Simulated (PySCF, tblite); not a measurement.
# C₁₃H₉FO: NMR shifts, part 1 of 2

Aim: compute the NMR shifts of C₁₃H₉FO (`O=C(F)c1ccc(-c2ccccc2)cc1`).

Computed with tblite 0.8.0 and PySCF 2.14.0 and routines of our own; the level stands in each step. Atoms count from 0.

**Experimental background.**

From Mengjie Cen, Xi Yang, Shanshan Zhang, Liguang Gan, Long Liu, Tieqiao Chen, Facile synthesis of acyl fluorides through deoxyfluorination of carboxylic acids (Electronic Supplementary Information), for a solution: 19F shift of F2 in CDCl3 against CFCl3 18.1 ppm.

The results are compared with them further down.

### Step 1. The starting structure

24 atoms, charge 0, multiplicity 1; geometry from: force field, distance geometry or constructed start.

### Step 2. Geometry optimisation with GFN2-xTB

Job settings and geometry (Å):

```
{"job": {"kind": "relax", "xc": "GFN2-xTB", "basis": "xTB"}, "charge": 0, "multiplicity": 1}
O     -5.164400    -0.272800    -1.265400
C     -4.528800    -0.275700    -0.234600
F     -5.198200    -0.377100     0.925800
C     -3.055200    -0.183800    -0.165100
C     -2.305300    -0.089100    -1.329000
C     -0.914000    -0.002600    -1.262400
C     -0.246200    -0.014000    -0.024000
C      1.224800     0.078000     0.053600
C      1.916300     1.122700    -0.575600
C      3.303900     1.211500    -0.504300
C      4.029900     0.248900     0.189700
C      3.363400    -0.800800     0.820100
C      1.969300    -0.883800     0.755900
C     -1.020800    -0.118600     1.144600
C     -2.419800    -0.198300     1.083300
H     -2.797800    -0.078300    -2.297100
H     -0.339000     0.066000    -2.183600
H      1.365800     1.890600    -1.117900
H      3.822700     2.035700    -0.992900
H      5.118200     0.318200     0.248000
H      3.927100    -1.549800     1.364100
H      1.473700    -1.718100     1.239500
H     -0.536300    -0.114600     2.129800
H     -2.996100    -0.282300     2.002200
```

Started as:

```
> OMP_NUM_THREADS=2 python large_run.py task.json out
```

The driver reads the jobs from task.json and runs them one after another.

Standard output:

```text
step      E/eV     max force
  0   -1121.18901    2.374
  1   -1121.23522    2.529
  2   -1121.27968    0.475
  3   -1121.29358    0.397
  4   -1121.30637    0.310
  5   -1121.31300    0.168
  6   -1121.31551    0.110
  7   -1121.31857    0.143
  8   -1121.32160    0.190
  9   -1121.32460    0.156
 10   -1121.32680    0.107
 11   -1121.32873    0.093
 12   -1121.33042    0.108
 13   -1121.33159    0.085
 14   -1121.33218    0.048
 15   -1121.33248    0.039
 16   -1121.33269    0.026
 17   -1121.33282    0.026
 18   -1121.33292    0.028
 19   -1121.33303    0.032
 20   -1121.33318    0.036
 21   -1121.33336    0.034
 22   -1121.33356    0.035
 23   -1121.33377    0.040
 24   -1121.33407    0.048
 25   -1121.33453    0.065
 26   -1121.33521    0.074
 27   -1121.33616    0.070
 28   -1121.33738    0.071
 29   -1121.33874    0.091
 30   -1121.33991    0.073
 31   -1121.34061    0.063
 32   -1121.34105    0.055
 33   -1121.34150    0.045
 34   -1121.34205    0.054
 35   -1121.34257    0.044
 36   -1121.34293    0.039
 37   -1121.34324    0.043
 38   -1121.34365    0.067
 39   -1121.34420    0.076
 40   -1121.34475    0.057
 41   -1121.34507    0.031
 42   -1121.34524    0.030
 43   -1121.34536    0.034
 44   -1121.34548    0.029
 45   -1121.34557    0.018
```

Step by step:

```tsv
step	energy from step 0 (eV)	largest force (eV/Å)
0	0.0000	2.3743
1	-0.0462	2.5289
2	-0.0907	0.4754
3	-0.1046	0.3963
4	-0.1174	0.3101
5	-0.1240	0.1679
6	-0.1265	0.1092
7	-0.1296	0.1430
8	-0.1326	0.1896
11	-0.1397	0.0936
14	-0.1432	0.0481
17	-0.1438	0.0260
20	-0.1442	0.0362
23	-0.1448	0.0398
26	-0.1462	0.0740
29	-0.1497	0.0904
32	-0.1520	0.0543
35	-0.1536	0.0440
38	-0.1546	0.0673
41	-0.1561	0.0300
42	-0.1562	0.0297
43	-0.1563	0.0332
44	-0.1565	0.0291
45	-0.1566	0.0178
```

Close pairs (by a distance rule), those that changed most:

```tsv
bond	before (Å)	after (Å)	change (Å)
C1–F2	1.343	1.372	+0.029
O0–C1	1.211	1.186	-0.025
C13–C14	1.403	1.379	-0.024
C1–C3	1.478	1.458	-0.020
C4–C5	1.396	1.377	-0.018
C13–H22	1.098	1.080	-0.018
C11–C12	1.398	1.382	-0.016
C10–H19	1.092	1.080	-0.012
```

The next job starts from the end point, and lists it.

### Step 3. Geometry optimisation at PBE0-D3(BJ)/def2-SVP

Job settings and geometry (Å):

```
{"job": {"xc": "PBE0", "basis": "def2-SVP", "d3": "d3bj", "grid": 1, "kind": "geom"}, "charge": 0, "multiplicity": 1}
O     -5.155263    -0.251172    -1.253246
C     -4.481046    -0.271273    -0.278148
F     -5.099325    -0.387596     0.941511
C     -3.030120    -0.187797    -0.156143
C     -2.280185     0.026847    -1.316256
C     -0.907775     0.117644    -1.245640
C     -0.248201    -0.015498    -0.021808
C      1.215587     0.077447     0.052808
C      1.903274     1.049311    -0.670994
C      3.280966     1.134161    -0.597457
C      3.992829     0.247408     0.193054
C      3.318659    -0.724464     0.913229
C      1.940342    -0.805670     0.850447
C     -1.003691    -0.237710     1.130586
C     -2.378847    -0.317146     1.071845
H     -2.798771     0.123383    -2.258186
H     -0.332251     0.271999    -2.145881
H      1.351196     1.754536    -1.274753
H      3.801135     1.897222    -1.156959
H      5.069315     0.312307     0.245344
H      3.869902    -1.421306     1.526841
H      1.421164    -1.576177     1.401192
H     -0.501453    -0.325692     2.082282
H     -2.954482    -0.478904     1.970867
```

Standard output:

```text
step   0  E = -674.66572740  max force = 0.021985
step   1  E = -674.66805274  max force = 0.010011
step   2  E = -674.66807548  max force = 0.011570
step   3  E = -674.66848063  max force = 0.002655
step   4  E = -674.66836503  max force = 0.006540
step   5  E = -674.66849202  max force = 0.005164
step   6  E = -674.66855117  max force = 0.001671
step   7  E = -674.66856938  max force = 0.000557
step   8  E = -674.66857779  max force = 0.000463
step   9  E = -674.66858349  max force = 0.000352
optimisation converged
```

Wall time 2.4 min (2 threads of Arm Neoverse V1, shared host); peak memory 1.5 GiB.

Along the way: (the energy doesn't fall at every step)

```tsv
step	energy from step 0 (eV)	largest force component (eV/Å)
0	0.0000	1.1305
1	-0.0633	0.5148
2	-0.0639	0.5950
3	-0.0749	0.1365
4	-0.0718	0.3363
5	-0.0752	0.2655
6	-0.0768	0.0859
7	-0.0773	0.0286
8	-0.0776	0.0238
9	-0.0777	0.0181
```

Close pairs (by a distance rule), those that changed most:

```tsv
bond	before (Å)	after (Å)	change (Å)
C1–F2	1.372	1.344	-0.028
C1–C3	1.458	1.474	+0.016
C9–H18	1.080	1.093	+0.013
C11–H20	1.080	1.093	+0.013
C10–H19	1.080	1.092	+0.013
C12–H21	1.080	1.092	+0.012
C5–H16	1.080	1.092	+0.012
C4–H15	1.080	1.092	+0.012
```

The next job starts from the end point, and lists it.

```tsv
at the end point	value
point group (found at 0.08 Å tolerance)	C1
rotational constants (GHz, main isotopes)	2.302, 0.253, 0.232
dipole moment (D)	4.42
```

### Step 4. NMR shifts: GIAO PBE0/pcSseg-2

Job settings and geometry (Å):

```
{"job": {"kind": "nmr", "xc": "PBE0", "basis": "pcSseg-2", "pop": true}, "charge": 0, "multiplicity": 1}
O     -5.190348    -0.147902    -1.183505
C     -4.523212    -0.309542    -0.215471
F     -5.096708    -0.604774     0.963558
C     -3.054791    -0.221017    -0.117534
C     -2.328767     0.079837    -1.276388
C     -0.946440     0.176570    -1.225157
C     -0.251008    -0.021911    -0.020252
C      1.222319     0.086855     0.035318
C      1.904266     1.043538    -0.731512
C      3.290891     1.148193    -0.672174
C      4.024432     0.295641     0.151698
C      3.360415    -0.662117     0.917019
C      1.973503    -0.763450     0.860320
C     -0.991709    -0.323918     1.133468
C     -2.375877    -0.423665     1.088949
H     -2.870656     0.225553    -2.213033
H     -0.387181     0.385664    -2.139383
H      1.337244     1.732496    -1.361716
H      3.802198     1.907208    -1.268886
H      5.112822     0.377410     0.197277
H      3.927219    -1.340987     1.558497
H      1.464225    -1.532627     1.445464
H     -0.473459    -0.456359     2.085328
H     -2.941976    -0.649852     1.993475
```

Method: GIAO PBE0/pcSseg-2 NMR shielding, non-relativistic, gas phase.

Standard output:

```text
start: PBE on a coarse grid of 20873 points
cycle   1  E = -675.0838417644  dE =  2.299e+00  |g| = 1.117e+00  |ddm| = 4.275e+00
cycle   2  E = -673.9615979035  dE =  1.122e+00  |g| = 2.587e+00  |ddm| = 5.695e+00
cycle   3  E = -675.2546156608  dE = -1.293e+00  |g| = 6.399e-01  |ddm| = 5.014e+00
cycle   4  E = -675.3349122631  dE = -8.030e-02  |g| = 1.672e-01  |ddm| = 8.031e-01
cycle   5  E = -675.3378066731  dE = -2.894e-03  |g| = 9.011e-02  |ddm| = 2.161e-01
cycle   6  E = -675.3394202974  dE = -1.614e-03  |g| = 2.925e-02  |ddm| = 1.225e-01
cycle   7  E = -675.3396144771  dE = -1.942e-04  |g| = 1.152e-02  |ddm| = 3.989e-02
cycle   8  E = -675.3396469708  dE = -3.249e-05  |g| = 3.631e-03  |ddm| = 1.473e-02
final grid: 197991 points
cycle   9  E = -675.3689431127  dE = -9.491e-03  |g| = 7.350e-02  |ddm| = 8.271e-01
cycle  10  E = -675.3674778739  dE =  1.465e-03  |g| = 1.178e-01  |ddm| = 1.488e-01
cycle  11  E = -675.3699460582  dE = -2.468e-03  |g| = 1.862e-02  |ddm| = 9.558e-02
cycle  12  E = -675.3700037688  dE = -5.771e-05  |g| = 7.285e-03  |ddm| = 2.297e-02
cycle  13  E = -675.3700101908  dE = -6.422e-06  |g| = 1.489e-03  |ddm| = 6.861e-03
cycle  14  E = -675.3700112565  dE = -1.066e-06  |g| = 5.570e-04  |ddm| = 2.686e-03
cycle  15  E = -675.3700116186  dE = -3.621e-07  |g| = 2.340e-04  |ddm| = 1.552e-03
cycle  16  E = -675.3700138124  dE = -2.194e-06  |g| = 7.192e-05  |ddm| = 1.097e-03
converged SCF energy = -675.3700138124

GIAO shielding tensors (ppm)
atom      isotropic    diamagn.    paramagn.     s11        s22        s33       span
  0 O      -86.315     393.398    -479.713   -345.153   -193.566    279.772    624.925
  1 C       16.731     249.084    -232.353    -94.132     41.623    102.702    196.834
  2 F      163.068     466.614    -303.545    -54.065    259.074    284.196    338.261
  3 C       50.926     256.479    -205.553    -45.465     41.660    156.585    202.049
  4 C       39.783     257.512    -217.729    -73.047     18.086    174.310    247.357
  5 C       47.130     260.793    -213.664    -56.942     32.921    165.410    222.352
  6 C       24.116     248.502    -224.385    -71.548    -20.023    163.920    235.468
  7 C       32.928     250.141    -217.213    -62.408     -3.535    164.727    227.135
  8 C       46.528     260.631    -214.103    -60.434     33.367    166.651    227.085
  9 C       45.298     253.064    -207.766    -69.395     31.958    173.332    242.727
 10 C       45.558     251.648    -206.090    -70.024     31.846    174.851    244.876
 11 C       45.296     253.317    -208.021    -69.460     32.058    173.290    242.750
 12 C       46.409     260.607    -214.198    -60.584     33.501    166.311    226.895
 13 C       47.396     260.720    -213.323    -56.358     33.438    165.108    221.466
 14 C       42.445     255.459    -213.015    -64.030     18.013    173.351    237.381
 15 H       22.597      33.880     -11.283     18.578     21.658     27.554      8.975
 16 H       23.257      36.545     -13.289     18.445     22.180     29.146     10.700
 17 H       23.311      36.176     -12.865     18.706     22.046     29.182     10.477
 18 H       23.483      29.233      -5.750     19.979     23.368     27.102      7.124
 19 H       23.551      25.794      -2.243     20.361     23.473     26.818      6.457
 20 H       23.480      29.152      -5.672     19.985     23.351     27.105      7.120
 21 H       23.303      36.084     -12.781     18.703     22.010     29.196     10.493
 22 H       23.298      36.291     -12.993     18.443     22.204     29.246     10.803
 23 H       22.881      31.589      -8.707     18.600     21.894     28.149      9.549
```

It took 61 s on 2 threads of Arm Neoverse V1, shared host; peak memory 1.6 GiB.

Shifts follow as δ = σ(reference) − σ, with reference shieldings (ppm) from runs at the same level and on the same kind of geometry: 1H TMS 31.25, 13C TMS 184.1, 19F CFCl3 175.8, 17O H2O 328.2. The references are single molecules in the gas phase, so shifts against H2O, NH3, PH3, H3PO4 or CFCl3 are not on the usual liquid scales and can be off by tens of ppm. Atoms listed in one row are averaged.

```tsv
atoms	environment	σ (ppm)	δ (ppm)	measured
C1	carbonyl carbon	16.7	167.4	–
C6	substituted aromatic carbon	24.1	160.0	–
C7	substituted aromatic carbon	32.9	151.2	–
C4, C14	aromatic CH	41.1	143.0	–
C9, C11	aromatic CH	45.3	138.8	–
C10	aromatic CH	45.6	138.6	–
C8, C12	aromatic CH	46.5	137.7	–
C5, C13	aromatic CH	47.3	136.9	–
C3	substituted aromatic carbon	50.9	133.2	–
H15, H23	hydrogen on an aromatic CH	22.74	8.51	–
H16, H22	hydrogen on an aromatic CH	23.28	7.97	–
H17, H21	hydrogen on an aromatic CH	23.31	7.94	–
H18, H20	hydrogen on an aromatic CH	23.48	7.76	–
H19	hydrogen on an aromatic CH	23.55	7.69	–
O0	carbonyl oxygen	-86.3	414.5	–
F2	fluorine bonded to C	163.1	12.7	18.1
```

Measured values: solution, CDCl3; Mengjie Cen, Xi Yang, Shanshan Zhang, Liguang Gan, Long Liu, Tieqiao Chen, Facile synthesis of acyl fluorides through deoxyfluorination of carboxylic acids (Electronic Supplementary Information), against CFCl3.

The run also stored atomic charges by several schemes (e):

```tsv
atoms	Mulliken	IAO	Hirshfeld	ESP fit
O0	-0.36	-0.41	-0.23	-0.46
C1	0.53	0.62	0.22	0.64
F2	-0.25	-0.29	-0.08	-0.24
C3	0.08	-0.09	-0.03	0.06
C4, C14	-0.11	-0.12	-0.03	-0.24
C5, C13	-0.15	-0.15	-0.04	-0.05
C6	0.38	0.03	0.02	0.01
C7	0.25	0.00	0.00	0.07
C8, C12	-0.16	-0.15	-0.05	-0.11
C9, C11	-0.04	-0.15	-0.05	-0.16
C10	0.01	-0.15	-0.05	-0.08
```

Mayer bond orders: O0–C1 1.99, C1–F2 0.91, C1–C3 1.10, C3–C4 1.35, C4–C5 1.46, C5–C6 1.37, C6–C7 0.87, C7–C8 1.41, C8–C9 1.46, C9–C10 1.41, C10–C11 1.41, C11–C12 1.46, C6–C13 1.38, C13–C14 1.46, C14–C3 1.34, C12–C7 1.40.

Ring of atoms C3, C4, C5, C6, C13, C14: NICS(0) -7.5, NICS(1) -9.2, NICS(1)zz -25.3 ppm (means of both faces).

Ring of atoms C7, C8, C9, C10, C11, C12: NICS(0) -7.7, NICS(1) -9.4, NICS(1)zz -27.4 ppm (means of both faces).

(Continued in part 2 of 2.)
